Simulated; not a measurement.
# WSe2: stress in a strained cell

Aim: deform WSe2 (equal xx and yy strain of -3 %) and compute stress, forces and field gradients with LAPW, PAW and all-electron datasets made for the crystal.

Program: an electronic-structure code. Level of theory: DFT PBEsol, scalar-relativistic. These are calculated values, not measurements.

## (1) The structure to begin with

Symmetry: P6_3/mmc, No. 194, hexagonal system. Conventional cell: a = 3.290 Å, b = 3.290 Å, c = 12.970 Å, α = 90.00°, β = 90.00°, γ = 120.00°. W (site symmetry -6m2) has 6 Se at 2.53 Å as nearest neighbours. Se (site symmetry 3m) is surrounded by 3 W at 2.53 Å.

Coordinates:

```xyz
6
Lattice="3.2900 0.0000 0.0000 -1.6450 2.8492 0.0000 0.0000 0.0000 12.9700" Properties=species:S:1:pos:R:3 pbc="T T T"
W     0.0000    1.8995    3.2425
W     1.6450    0.9497    9.7275
Se    0.0000    1.8995    8.0544
Se    1.6450    0.9497    1.5694
Se    0.0000    1.8995   11.4006
Se    1.6450    0.9497    4.9156
```

Atoms are numbered in the order of the input: W1, W2, Se3, Se4, Se5, Se6.

## (2) The deformed structure

Space group P6_3/mmc before, P6_3/mmc after.

## (3) All-electron LAPW

input.yaml reads:

```yaml
crystal:
  lattice:
    - [3.191298497, 0.0, 0.0]
    - [-1.5956492484, 2.7637455694, 0.0]
    - [0.0, 0.0, 12.97]
  atoms:
    - { symbol: W, position: [0.3333333333, 0.6666666667, 0.25] }
    - { symbol: W, position: [0.6666666667, 0.3333333333, 0.75] }
    - { symbol: Se, position: [0.3333333333, 0.6666666667, 0.621] }
    - { symbol: Se, position: [0.6666666667, 0.3333333333, 0.121] }
    - { symbol: Se, position: [0.3333333333, 0.6666666667, 0.879] }
    - { symbol: Se, position: [0.6666666667, 0.3333333333, 0.379] }
kpoints:
  mp_grid: { grid: [11, 11, 3] }
  band_path:
    path:
      - [0.0, 0.0, 0.0]
      - [0.5, 0.0, 0.0]
      - [0.3333333333, 0.3333333333, 0.0]
      - [0.0, 0.0, 0.0]
      - [0.0, 0.0, 0.5]
      - [0.5, 0.0, 0.5]
      - [0.3333333333, 0.3333333333, 0.5]
      - [0.0, 0.0, 0.5]
      - [0.5, 0.0, 0.5]
    npoints: 5
scf:
  occupations: { method: fermi_dirac, width: 0.08 }
hamiltonian:
  xc: pbesol
  pseudopotentials: { kind: all_electron, lapw: { basis_error: 0.0005 } }
output:
  forces: true
  stress: true
  eigenvalues: true
```

Command:

```console
$ dft run input.yaml --threads 2 --pin off --max-ram 8192MiB --backend cpu --events-out ev --progress --plain --runs-dir out
```

The log of the run (excerpt; [...] marks lines left out):

```text
LAPW: plane waves up to 9.632 Å⁻¹, error target 5.0e-4 eV per atom; small_component_spin mean_spin; Se in spheres of 1.187 Å, 24 of its electrons in bands, Dirac shells []; W in spheres of 1.302 Å, 44 of its electrons in bands, Dirac shells []
[...]
Pseudopotentials: kind: all_electron
Pseudopotential: W, LAPW, valence charge 44, Koelling and Harmon's equation, gaussian nucleus
Pseudopotential: Se, LAPW, valence charge 24, Koelling and Harmon's equation, gaussian nucleus
Functional definition: PBEsol
[...]
Crystal: 6 atoms, lattice volume = 114.395 Å³
Basis set: ecut = 353.4503260823566 eV, 1719 PW (Γ), exchange–correlation at level 2
Bands: 111, of which v1, the nominal top of the filled ones, is band 92 counted from 1 (91 counted from 0)
Symmetry: 24 space group operations
Space group: P63/mmc (ITA 194), of the structure as read, at distance tolerance 4.9e-5 Å
k-points: 32 of 363
[...]
SCF iter   1: F=—  HF=-1142475.328829 eV  |F-HF|=—  |Δ(HF+E_count)|=         —  Δρ=2.85e-2  dr2=2.48e0  ethr=1.35e-3  ⟨swp⟩=2.1  Hψ=21859  notcnv=0
[...]
the basis was enlarged: its passes take 792.6 KiB over the memory plan, 2 of 2 planned eigensolver slots
[...]
SCF iter   9: F=-1142474.628926 eV  HF=-1142474.628926 eV  |F-HF|=1.98e-8  |Δ(HF+E_count)|=   1.33e-6  Δρ=6.36e-6  dr2=6.67e-8  ethr=9.75e-10  ⟨swp⟩=3.0  Hψ=10724  notcnv=0
[...]
NSCF: frozen V_eff on 41 k-points
SCF converged after 9 iterations
Free energy (F): -1142474.628926 eV
[...]
E sigma→0 (E₀):  -1142474.628875 eV
Entropy (-TS):   -0.000101 eV (-0.017 meV/atom)
Fermi energy:    16.544332 eV
[...]
--- Forces (eV/Å), atoms counted from 1 ---
  atom   1  W      0.00000000    -0.00000000    -0.00000000
  atom   2  W     -0.00000000     0.00000000     0.00000000
  atom   3  Se     0.00000000    -0.00000000    -0.57556114
  atom   4  Se    -0.00000000     0.00000000    -0.57556114
  atom   5  Se     0.00000000    -0.00000000     0.57556114
  atom   6  Se    -0.00000000     0.00000000     0.57556114
[...]
--- Stress (GPa, compression-positive) ---
        8.674759      -0.000000      -0.000000
       -0.000000       8.674759      -0.000000
       -0.000000      -0.000000       6.310880
  P = ⅓ Tr σ = 7.8868 GPa (78.868 kbar)
--- Band table (eV; the first three rows and the last of 32) ---
[...]
```

It took 69 s on 2 threads of Intel Xeon 6975P-C (Granite Rapids), shared host; peak memory 1.2 GiB.

Result: pressure 7.89 GPa; gap 0.96 eV; largest force 0.576 eV/Å.

## (4) PAW with frozen cores

input.yaml: that of step 3 with these lines changed.

```diff
@@ -14,14 +14,2 @@
   mp_grid: { grid: [11, 11, 3] }
-  band_path:
-    path:
-      - [0.0, 0.0, 0.0]
-      - [0.5, 0.0, 0.0]
-      - [0.3333333333, 0.3333333333, 0.0]
-      - [0.0, 0.0, 0.0]
-      - [0.0, 0.0, 0.5]
-      - [0.5, 0.0, 0.5]
-      - [0.3333333333, 0.3333333333, 0.5]
-      - [0.0, 0.0, 0.5]
-      - [0.5, 0.0, 0.5]
-    npoints: 5
 scf:
@@ -30,3 +18,3 @@
   xc: pbesol
-  pseudopotentials: { kind: all_electron, lapw: { basis_error: 0.0005 } }
+  pseudopotentials: { kind: paw }
 output:
@@ -35 +23,2 @@
   eigenvalues: true
+  efg: { contact_densities: true }
```

Command:

```console
$ dft run input.yaml --threads 2 --pin off --max-ram 8192MiB --backend cpu --events-out ev --progress --plain --runs-dir out
```

The log of the run:

```text
W: output.efg is read without spin–orbit coupling, which moves field gradients at and beside such atoms by some per cent and up to a factor of two; PAW files take it under magnetization.noncollinear and magnetization.spin_orbit
Engine: dft
Pseudopotentials: kind: paw
Pseudopotential: W, paw, valence charge 14, recommended cutoff 420 eV (normal)
Pseudopotential: Se, paw, valence charge 16, recommended cutoff 420 eV (normal)
[... 1 set-up line as earlier in the session ...]
  exchange = pbesol_x
  correlation = pbesol_c
Crystal: 6 atoms, lattice volume = 114.395 Å³
Basis set: ecut = 420 eV, 2263 PW (Γ), exchange–correlation on 48×48×180 points (8 copies of the dense FFT grid, shifted against one another)
Bands: 56, of which v1, the nominal top of the filled ones, is band 46 counted from 1 (45 counted from 0)
[... 2 set-up lines as earlier in the session ...]
k-points: 32 of 363
Non-local potential: W, projectors of the file, l = 0: 3, l = 1: 2, l = 2: 2, l = 3: 1
Non-local potential: Se, projectors of the file, l = 0: 2, l = 1: 2, l = 2: 3, l = 3: 1
PAW form: soft (Blöchl's): semilocal exchange-correlation on the pseudo side does not see the compensation charge
PAW frozen core: W, regenerated for the run's functional, and the local potential with it (the file was generated under x = pbe(κ = 0.804, μ = 0.2195149727645171), c = pbe(β = 0.06672455060314922))
PAW frozen core: Se, regenerated for the run's functional, and the local potential with it (the file was generated under x = pbe(κ = 0.804, μ = 0.2195149727645171), c = pbe(β = 0.06672455060314922))
PAW one-centre angular grid: W, 590 points (default); XC on 64 Gauss nodes
PAW one-centre angular grid: Se, 590 points (default); XC on 64 Gauss nodes
Initial density: superposition of atomic densities (neutral atoms: chi_scale 0, normalization atom), corrected by the library's trained network
Initial wavefunctions: pseudopotential atomic-orbital guess
Functional: x = pbesol(κ = 0.804, μ = 0.12345679012345678), c = pbesol(β = 0.046)
SCF iter   1: F=—  HF=-42213.373179 eV  |F-HF|=—  |Δ(HF+E_count)|=         —  Δρ=5.11e-3  dr2=1.64e-2  ethr=1.77e-3  ⟨swp⟩=6.0  Hψ=6441  notcnv=0
preconditioner: auto → Resta (q_TF=auto, 2.631 Å⁻¹)  ε∞=5.9  [insulator: Δε(μ)=0.951 eV  Ē_g=9.371 eV  σ=0.080 eV  W_gap=0.99  n_scr=40 (ndim 8)  ℏωp=20.8 eV  f_vac=0.038  D(μ)=0.00/eV (n_scr^D=0)  ε∞_Penn≈5.9]
SCF iter   2: F=—  HF=-42213.375573 eV  |F-HF|=—  |Δ(HF+E_count)|=   2.39e-3  Δρ=2.83e-3  dr2=3.12e-3  ethr=1.78e-5  ⟨swp⟩=3.0  Hψ=3538  notcnv=0
SCF iter   3: F=—  HF=-42213.377265 eV  |F-HF|=—  |Δ(HF+E_count)|=   1.69e-3  Δρ=1.35e-3  dr2=7.97e-4  ethr=3.40e-6  ⟨swp⟩=1.8  Hψ=1804  notcnv=0
automatic band count: iteration 3 solves 55 bands in place of 56: the levels show a gap, and the empty bands left out lie too high to hold charge; the band table lists the bands solved (type scf.n_extra_bands for more)
SCF iter   4: F=—  HF=-42213.377822 eV  |F-HF|=—  |Δ(HF+E_count)|=   5.57e-4  Δρ=1.09e-4  dr2=3.17e-5  ethr=8.67e-7  ⟨swp⟩=2.0  Hψ=2290  notcnv=0
SCF iter   5: F=—  HF=-42213.377833 eV  |F-HF|=—  |Δ(HF+E_count)|=   1.12e-5  Δρ=4.95e-5  dr2=4.21e-6  ethr=3.45e-8  ⟨swp⟩=2.0  Hψ=3044  notcnv=0
SCF iter   6: F=—  HF=-42213.377835 eV  |F-HF|=—  |Δ(HF+E_count)|=   2.09e-6  Δρ=1.35e-5  dr2=2.48e-7  ethr=4.58e-9  ⟨swp⟩=2.0  Hψ=3053  notcnv=0
SCF iter   7: F=-42213.377835 eV  HF=-42213.377835 eV  |F-HF|=9.93e-9  |Δ(HF+E_count)|=   1.94e-7  Δρ=3.46e-6  dr2=2.17e-8  ethr=1.09e-10  ⟨swp⟩=8.3  Hψ=6659  notcnv=0
SCF 1 converged in 7 iterations: F = -42213.377835 eV  dr2 = 2.17e-8
SCF converged after 7 iterations
Free energy (F): -42213.377835 eV
Harris-Foulkes:  -42213.377835 eV  (|F-HF|=9.93e-9)
Internal energy: -42213.377735 eV  (E = F + TS)
E sigma→0 (E₀):  -42213.377785 eV
Entropy (-TS):   -0.000101 eV (-0.017 meV/atom)
Fermi energy:    14.224834 eV
--- Per-component energies (eV) ---
  E_band       = -1601.518609
  E_kinetic    = 1389.335448
  E_local      = -11196.695616  (includes V_loc(G=0)·N_el)
  E_nonlocal   = -2362.135622
  E_hartree    = 5415.337534
  E_xc         = -950.205170
  E_vxc        = -878.095640  (∫ρ·V_xc dr)
  E_paw        = -24344.535528  (= ΣΔE_a)
  E_vpaw       = 615.396635  (= ΣTr[D̂ρ^β])
  E_aug_tail   = -0.002493  (compensation charges beyond the density's cutoff)
  E_ewald      = -10168.953674
  E_core_change = 4.477386  (= ΣΔE_core)
  E_smearing   = -0.000101  (= −TS)
  E_closure    = 0.000000  (closes the sum)
  Σ components = -42213.377835   (vs F -42213.377835, Δ=0.00e0)
--- Forces (eV/Å), atoms counted from 1 ---
  atom   1  W      0.00000000    -0.00000000    -0.00000000
  atom   2  W     -0.00000000     0.00000000     0.00000000
  atom   3  Se     0.00000000    -0.00000000    -0.57289066
  atom   4  Se     0.00000000     0.00000000    -0.57289066
  atom   5  Se     0.00000000    -0.00000000     0.57289066
  atom   6  Se     0.00000000     0.00000000     0.57289066
  max |Σ_I F_I| component: 2.08e-17 eV/Å
--- Stress (GPa, compression-positive) ---
        8.641715       0.000000      -0.000000
       -0.000000       8.641715      -0.000000
       -0.000000      -0.000000       6.285759
  P = ⅓ Tr σ = 7.8564 GPa (78.564 kbar)
--- PAW observables at the nuclei: V_zz in 10²¹ V/m², potentials from the cell's mean, atoms counted from 1 ---
  atom   1  W  V_zz =   -15.096788   η = 0.0000   by run symmetry: allowed
            electrostatic potential = -14808.612145 V   contact ρ = 8810850.738279 e/Å³
  atom   2  W  V_zz =   -15.096788   η = 0.0000   by run symmetry: allowed
            electrostatic potential = -14808.612145 V   contact ρ = 8810850.738279 e/Å³
  atom   3  Se V_zz =    -7.383620   η = 0.0000   by run symmetry: allowed
            electrostatic potential = -4716.729674 V   contact ρ = 262401.938641 e/Å³
  atom   4  Se V_zz =    -7.383620   η = 0.0000   by run symmetry: allowed
            electrostatic potential = -4716.729674 V   contact ρ = 262401.938641 e/Å³
  atom   5  Se V_zz =    -7.383620   η = 0.0000   by run symmetry: allowed
            electrostatic potential = -4716.729674 V   contact ρ = 262401.938641 e/Å³
  atom   6  Se V_zz =    -7.383620   η = 0.0000   by run symmetry: allowed
            electrostatic potential = -4716.729674 V   contact ρ = 262401.938641 e/Å³
--- Band table (eV; the first three rows and the last of 32) ---
  k-point 0: bands = ["-60.1711", "-60.1711", "-33.9945", "-33.9945", "-33.9944", "-33.9944", "-33.9937", "-33.9937", "-33.9937", "-33.9937", "-33.9654", "-33.9654", "-33.9651", "-33.9651", "-33.9641", "-33.9641", "-33.9638", "-33.9638", "-33.9541", "-33.9537", "-33.9518", "-33.9515", "-24.5469", "-24.5469", "-24.3098", "-24.3098", "-24.3098", "-24.3098", "-1.8121", "-1.5575", "-0.5530", "-0.1158", "6.3573", "7.4800", "9.9290", "11.2569", "11.2569", "11.2706", "11.2706", "12.4244", "12.4969", "12.4969", "12.5453", "12.5453", "12.6039", "13.7659", "16.8570", "16.8570", "16.9078", "16.9078", "16.9661", "16.9661", "17.1728", "17.1728", "18.9148"]
  k-point 1: bands = ["-60.1711", "-60.1711", "-33.9945", "-33.9945", "-33.9944", "-33.9944", "-33.9937", "-33.9937", "-33.9937", "-33.9937", "-33.9654", "-33.9654", "-33.9652", "-33.9652", "-33.9640", "-33.9640", "-33.9639", "-33.9639", "-33.9540", "-33.9538", "-33.9517", "-33.9515", "-24.5469", "-24.5469", "-24.3098", "-24.3098", "-24.3098", "-24.3098", "-1.7605", "-1.6365", "-0.4305", "-0.2154", "6.5794", "7.1160", "10.4611", "11.2602", "11.2602", "11.2671", "11.2671", "11.4959", "12.5089", "12.5089", "12.5331", "12.5331", "13.2572", "13.6498", "16.8592", "16.8592", "16.8758", "16.8758", "17.0368", "17.0368", "17.1313", "17.1313", "19.0768"]
  k-point 2: bands = ["-60.1698", "-60.1698", "-33.9944", "-33.9943", "-33.9940", "-33.9939", "-33.9938", "-33.9938", "-33.9932", "-33.9932", "-33.9656", "-33.9655", "-33.9653", "-33.9652", "-33.9644", "-33.9642", "-33.9641", "-33.9638", "-33.9538", "-33.9535", "-33.9515", "-33.9512", "-24.5412", "-24.5412", "-24.3367", "-24.3367", "-24.3160", "-24.3159", "-1.6695", "-1.4152", "-0.4737", "-0.0494", "6.5360", "7.6598", "9.8206", "10.8503", "10.8774", "11.3938", "11.4155", "11.7246", "12.2561", "12.3123", "12.4226", "12.4791", "13.0009", "13.5916", "16.4630", "16.5879", "16.6329", "16.6439", "16.7585", "17.0024", "17.0593", "17.1699", "19.6568"]
  k-point 31: bands = ["-60.1527", "-60.1527", "-33.9925", "-33.9925", "-33.9909", "-33.9909", "-33.9895", "-33.9895", "-33.9895", "-33.9895", "-33.9681", "-33.9679", "-33.9671", "-33.9670", "-33.9657", "-33.9655", "-33.9654", "-33.9654", "-33.9507", "-33.9507", "-33.9480", "-33.9479", "-24.5737", "-24.5737", "-24.5002", "-24.5002", "-24.4672", "-24.4672", "0.9926", "1.0005", "1.0375", "1.0433", "7.7075", "7.7214", "7.7966", "7.8385", "9.0808", "9.0887", "9.5149", "9.5894", "10.1658", "10.2502", "11.0290", "11.1646", "13.3670", "13.5123", "15.6617", "15.6855", "16.0131", "16.6084", "17.1716", "17.2897", "18.5137", "18.7977", "19.8099"]
```

It took 4.4 s on 2 threads of Intel Xeon 6975P-C (Granite Rapids), shared host; peak memory 0.59 GiB.

This run gives: pressure 7.86 GPa; gap on the k mesh 0.96 eV (an odd mesh misses the zone boundary); largest force 0.573 eV/Å; Vzz W1 -15.10 (η = 0.00), Se3 -7.38 (η = 0.00) (10²¹ V/m²).

(Continued in part 2 of 2.)
